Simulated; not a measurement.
# TaTi3 (Fm-3m): short molecular-dynamics run

How do the atoms of TaTi3 (Fm-3m) move over a short run? Wanted for TaTi3 (Fm-3m): a short molecular-dynamics run.

Program: an electronic-structure code through its Python package. Level of theory: DFT LDA, plane waves, PAW. These are calculated values, not measurements.

## (1) The structure

It takes space group Fm-3m (No. 225, cubic). The conventional cell has a = 6.533 Å, b = 6.533 Å, c = 6.533 Å, α = 90.00°, β = 90.00°, γ = 90.00°. Around Ti (site symmetry -43m) lie 4 Ti at 2.83 Å and 4 Ta at 2.83 Å. Ti (site symmetry m-3m) has 8 Ti at 2.83 Å as nearest neighbours. Ta (site symmetry m-3m) is surrounded by 8 Ti at 2.83 Å.

The script reads tati3.extxyz:

```xyz
4
Lattice="0.0 3.266528 3.266528 3.266528 0.0 3.266528 3.266528 3.266528 0.0" Properties=species:S:1:pos:R:3 pbc="T T T"
Ti    1.63326400    1.63326400    1.63326400
Ti    4.89979200    4.89979200    4.89979200
Ti    3.26652800    3.26652800    3.26652800
Ta    0.00000000    0.00000000    0.00000000
```

## (2) The script

Contents of run_md.py:

```python
"""Short molecular dynamics of TaTi3."""

import dft as az
import matplotlib.pyplot as plt
import numpy as np

crystal = az.Crystal.from_extxyz("tati3.extxyz")

# a small cell and a short run: a test of the set-up, no statistics
calculation = (
    crystal.supercell(2, 1, 1).calculation()
    .functional("lda")
    .kpoints(2, 2, 2, center="gamma")
    .occupations("cold", width=0.05)
    .md("nve", timestep=2.0, steps=20, temperature=1200, initial_velocities="maxwell_boltzmann", seed=66)
)
steps = []


def follow(event):
    if event["event"] != "md_step":
        return
    row = event["data"]
    steps.append(row)
    print(f"t = {row['time_fs']:6.1f} fs  E_pot = {row['lagrangian_ev']:.4f} eV  E_kin = {row['e_kin_ev']:.4f} eV  T = {row['temperature_k']:7.1f} K")


out = calculation.session().plan(threads=1).execute(on_event=follow)
summary = out.report

temperature = np.array([s["temperature_k"] for s in steps])
print(f"mean temperature of the second half {temperature[len(steps) // 2 :].mean():.1f} K")

kept = np.array([s["conserved_ev"] for s in steps], float)
print(f"conserved energy drifts by {1000 * (kept[-1] - kept[0]) / len(out.lattice.sites):+.3f} meV/atom")

time = [s["time_fs"] for s in steps]
fig, ax = plt.subplots(figsize=(5, 3))
ax.plot(time, [s["lagrangian_ev"] - steps[0]["lagrangian_ev"] for s in steps], label="potential")
ax.plot(time, [s["e_kin_ev"] for s in steps], label="kinetic")
ax.set(xlabel="time (fs)", ylabel="energy (eV)")
ax.legend()
fig.tight_layout()
fig.savefig("md.png", dpi=100)

with open("trajectory.xyz", "w") as handle:
    for s in steps[::5]:
        handle.write(f"{len(s['positions_ang'])}\nt = {s['time_fs']} fs\n")
        for site, xyz in zip(out.lattice.sites, s["positions_ang"]):
            handle.write("{} {:.4f} {:.4f} {:.4f}\n".format(site.symbol, *xyz))
```

## (3) The input behind the calls

The engine receives this input:

```yaml
crystal:
  lattice:
    - [0.0, 3.266528, 3.266528]
    - [3.266528, 0.0, 3.266528]
    - [3.266528, 3.266528, 0.0]
  atoms:
    - { symbol: Ti, position: [0.25, 0.25, 0.25] }
    - { symbol: Ti, position: [0.7499999999999999, 0.7499999999999999, 0.7499999999999999] }
    - { symbol: Ti, position: [0.5, 0.5, 0.5] }
    - { symbol: Ta, position: [0.0, 0.0, 0.0] }
  supercell: [2, 1, 1]
kpoints:
  mp_grid:
    grid: [2, 2, 2]
    shift: [0.0, 0.0, 0.0]
hamiltonian:
  xc: lda
scf:
  occupations:
    method: cold
    width: 0.05
md:
  timestep: 2.0
  n_steps: 20
  ensemble: nve
  temperature: 1200.0
  initial_velocities: maxwell_boltzmann
  seed: 66
```

## (4) The run

Launch:

```sh
$ python run_md.py
```

Log:

```text
DeckWarning: md: disabling space-group detection — thermal motion breaks the input geometry's symmetry, so no spatial operation reduces the k-mesh or symmetrises the density; time reversal is kept, so that k and −k are solved as one point where they differ and the mesh holds both, and exact exchange and, on two spinor components, a DFT+U term hold to it where the run has them: on two components [...]
DeckWarning: basis.ecutwfc = 420 eV, auto-derived from the records' recommended cutoffs: set by Ti (normal level)
t =    0.0 fs  E_pot = -34066.3839 eV  E_kin = 1.0858 eV  T =  1200.0 K
t =    2.0 fs  E_pot = -34066.3829 eV  E_kin = 1.0847 eV  T =  1198.8 K
t =    4.0 fs  E_pot = -34066.3795 eV  E_kin = 1.0810 eV  T =  1194.7 K
t =    6.0 fs  E_pot = -34066.3702 eV  E_kin = 1.0715 eV  T =  1184.2 K
t =    8.0 fs  E_pot = -34066.3530 eV  E_kin = 1.0544 eV  T =  1165.3 K
t =   10.0 fs  E_pot = -34066.3285 eV  E_kin = 1.0300 eV  T =  1138.3 K
t =   12.0 fs  E_pot = -34066.2980 eV  E_kin = 0.9995 eV  T =  1104.7 K
t =   14.0 fs  E_pot = -34066.2625 eV  E_kin = 0.9642 eV  T =  1065.6 K
t =   16.0 fs  E_pot = -34066.2235 eV  E_kin = 0.9252 eV  T =  1022.5 K
t =   18.0 fs  E_pot = -34066.1820 eV  E_kin = 0.8839 eV  T =   976.8 K
t =   20.0 fs  E_pot = -34066.1400 eV  E_kin = 0.8422 eV  T =   930.7 K
t =   22.0 fs  E_pot = -34066.1003 eV  E_kin = 0.8025 eV  T =   886.9 K
t =   24.0 fs  E_pot = -34066.0640 eV  E_kin = 0.7662 eV  T =   846.8 K
t =   26.0 fs  E_pot = -34066.0311 eV  E_kin = 0.7332 eV  T =   810.3 K
t =   28.0 fs  E_pot = -34066.0000 eV  E_kin = 0.7019 eV  T =   775.7 K
t =   30.0 fs  E_pot = -34065.9690 eV  E_kin = 0.6708 eV  T =   741.4 K
t =   32.0 fs  E_pot = -34065.9373 eV  E_kin = 0.6391 eV  T =   706.3 K
t =   34.0 fs  E_pot = -34065.9048 eV  E_kin = 0.6065 eV  T =   670.3 K
t =   36.0 fs  E_pot = -34065.8716 eV  E_kin = 0.5734 eV  T =   633.8 K
t =   38.0 fs  E_pot = -34065.8386 eV  E_kin = 0.5404 eV  T =   597.3 K
t =   40.0 fs  E_pot = -34065.8064 eV  E_kin = 0.5083 eV  T =   561.7 K
mean temperature of the second half 741.9 K
conserved energy drifts by -0.001 meV/atom
```

(Warnings from the package without file and line, shortened.)

Run time: 48 s. Hardware: 1 thread of Arm Neoverse V2, shared host; peak memory 0.54 GiB.

It wrote trajectory.xyz:

```xyz
8
t = 0.0 fs
Ti 1.6333 1.6333 1.6333
Ti 4.8998 4.8998 4.8998
Ti 3.2665 3.2665 3.2665
Ta 0.0000 0.0000 0.0000
Ti 1.6333 4.8998 4.8998
Ti 4.8998 8.1663 8.1663
Ti 3.2665 6.5331 6.5331
Ta 0.0000 3.2665 3.2665
8
t = 10.0 fs
Ti 1.5997 1.5671 1.5835
Ti 4.9523 4.8669 4.9394
Ti 3.2805 3.2311 3.2587
Ta 0.0169 0.0092 -0.0123
Ti 1.5892 4.9092 4.8952
Ti 4.9586 8.2004 8.1611
Ti 3.2504 6.4474 6.4989
Ta -0.0252 3.3040 3.2953
8
t = 20.0 fs
Ti 1.5682 1.5044 1.5385
Ti 5.0006 4.8367 4.9796
Ti 3.2943 3.1990 3.2483
Ta 0.0336 0.0183 -0.0244
Ti 1.5510 4.9136 4.8894
Ti 5.0121 8.2312 8.1571
Ti 3.2327 6.3676 6.4667
Ta -0.0494 3.3398 3.3225
8
t = 30.0 fs
Ti 1.5402 1.4524 1.5013
Ti 5.0447 4.8099 5.0211
Ti 3.3077 3.1674 3.2347
Ta 0.0492 0.0274 -0.0358
Ti 1.5213 4.9089 4.8833
Ti 5.0557 8.2556 8.1568
Ti 3.2145 6.2975 6.4357
Ta -0.0717 3.3733 3.3462
8
t = 40.0 fs
Ti 1.5149 1.4174 1.4733
Ti 5.0891 4.7878 5.0644
Ti 3.3188 3.1297 3.2205
Ta 0.0628 0.0375 -0.0468
Ti 1.4991 4.8910 4.8759
Ti 5.0882 8.2720 8.1677
Ti 3.1986 6.2399 6.4023
Ta -0.0918 3.4039 3.3648
```

## (5) What the script built

The run starts from these 8 atoms:

```xyz
8
Lattice="0.000 6.533 6.533 3.267 0.000 3.267 3.267 3.267 0.000" Properties=species:S:1:pos:R:3 pbc="T T T"
Ti    1.633    1.633    1.633
Ti    4.900    4.900    4.900
Ti    3.267    3.267    3.267
Ta    0.000    0.000    0.000
Ti    1.633    4.900    4.900
Ti    4.900    8.166    8.166
Ti    3.267    6.533    6.533
Ta    0.000    3.267    3.267
```

## (6) What the engine kept of the run

The report of the run holds:

```tsv
item	value
SCF cycles in all	125
k-points solved	8
plane waves	2743
bands	59
valence electrons	98
free energy (eV)	-34065.80636
Fermi level (eV)	14.287
lowest empty less highest filled level on the mesh, by band count (eV)	-0.396
```

## (7) Frames and traces

Step by step:

```tsv
time (fs)	T (K)	change of potential energy (meV/atom)	change of conserved energy (meV/atom)	mean square move (Å²)
0.0	1200	0.0	0.00	0.0000
2.0	1199	0.1	-0.01	0.0002
4.0	1195	0.5	-0.05	0.0007
6.0	1184	1.7	-0.08	0.0015
8.0	1165	3.9	-0.07	0.0027
10.0	1138	6.9	-0.06	0.0042
12.0	1105	10.7	-0.04	0.0060
14.0	1066	15.2	-0.03	0.0081
16.0	1023	20.1	-0.02	0.0104
18.0	977	25.2	0.00	0.0130
20.0	931	30.5	0.03	0.0157
22.0	887	35.5	0.04	0.0187
24.0	847	40.0	0.04	0.0218
26.0	810	44.1	0.02	0.0250
28.0	776	48.0	0.00	0.0284
30.0	741	51.9	-0.01	0.0319
32.0	706	55.8	-0.01	0.0355
34.0	670	59.9	-0.01	0.0392
36.0	634	64.0	-0.01	0.0429
38.0	597	68.2	0.00	0.0466
40.0	562	72.2	0.00	0.0503
```

Positions (Å) and forces (eV/Å) at 40.0 fs:

```xyz
8
Lattice="0.000 6.533 6.533 3.267 0.000 3.267 3.267 3.267 0.000" Properties=species:S:1:pos:R:3:forces:R:3 pbc="T T T"
Ti    1.515    1.417    1.473    0.445    1.076    0.755
Ti    5.089    4.788    5.064   -0.060    0.417   -0.081
Ti    3.319    3.130    3.221   -0.222   -0.480    0.101
Ta    0.063    0.037   -0.047   -0.490    0.218   -0.089
Ti    1.499    4.891    4.876    0.466   -0.703   -0.028
Ti    5.088    8.272    8.168   -0.849   -0.551    0.594
Ti    3.199    6.240    6.402    0.290    0.938   -0.115
Ta   -0.092    3.404    3.365    0.421   -0.914   -1.137
```

## (8) Summary of results

| quantity | value |
| --- | --- |
| free energy | -34065.8064 eV (of the supercell) |
| length of the run | 20 steps, 40 fs |
| mean temperature, second half | 742 K |
| farthest move | 0.33 Å |
| largest change of the conserved energy | 0.08 meV/atom |

The conserved energy stays within 0.08 meV/atom, so the time step holds. 40 fs show the first vibrations only, not equilibrium. Reading the output:
- The mesh is modest for a metal, so energies can be off by several to tens of meV an atom and pressures by half a GPa or more; differences at equal mesh fare better.
- Spin-orbit coupling, which matters for elements this heavy, is left out.
- This cell is a computed structure, which may not be the phase found in nature.
- A small cell, a coarse mesh and a very short run: it shows the set-up and gives no equilibrium averages.
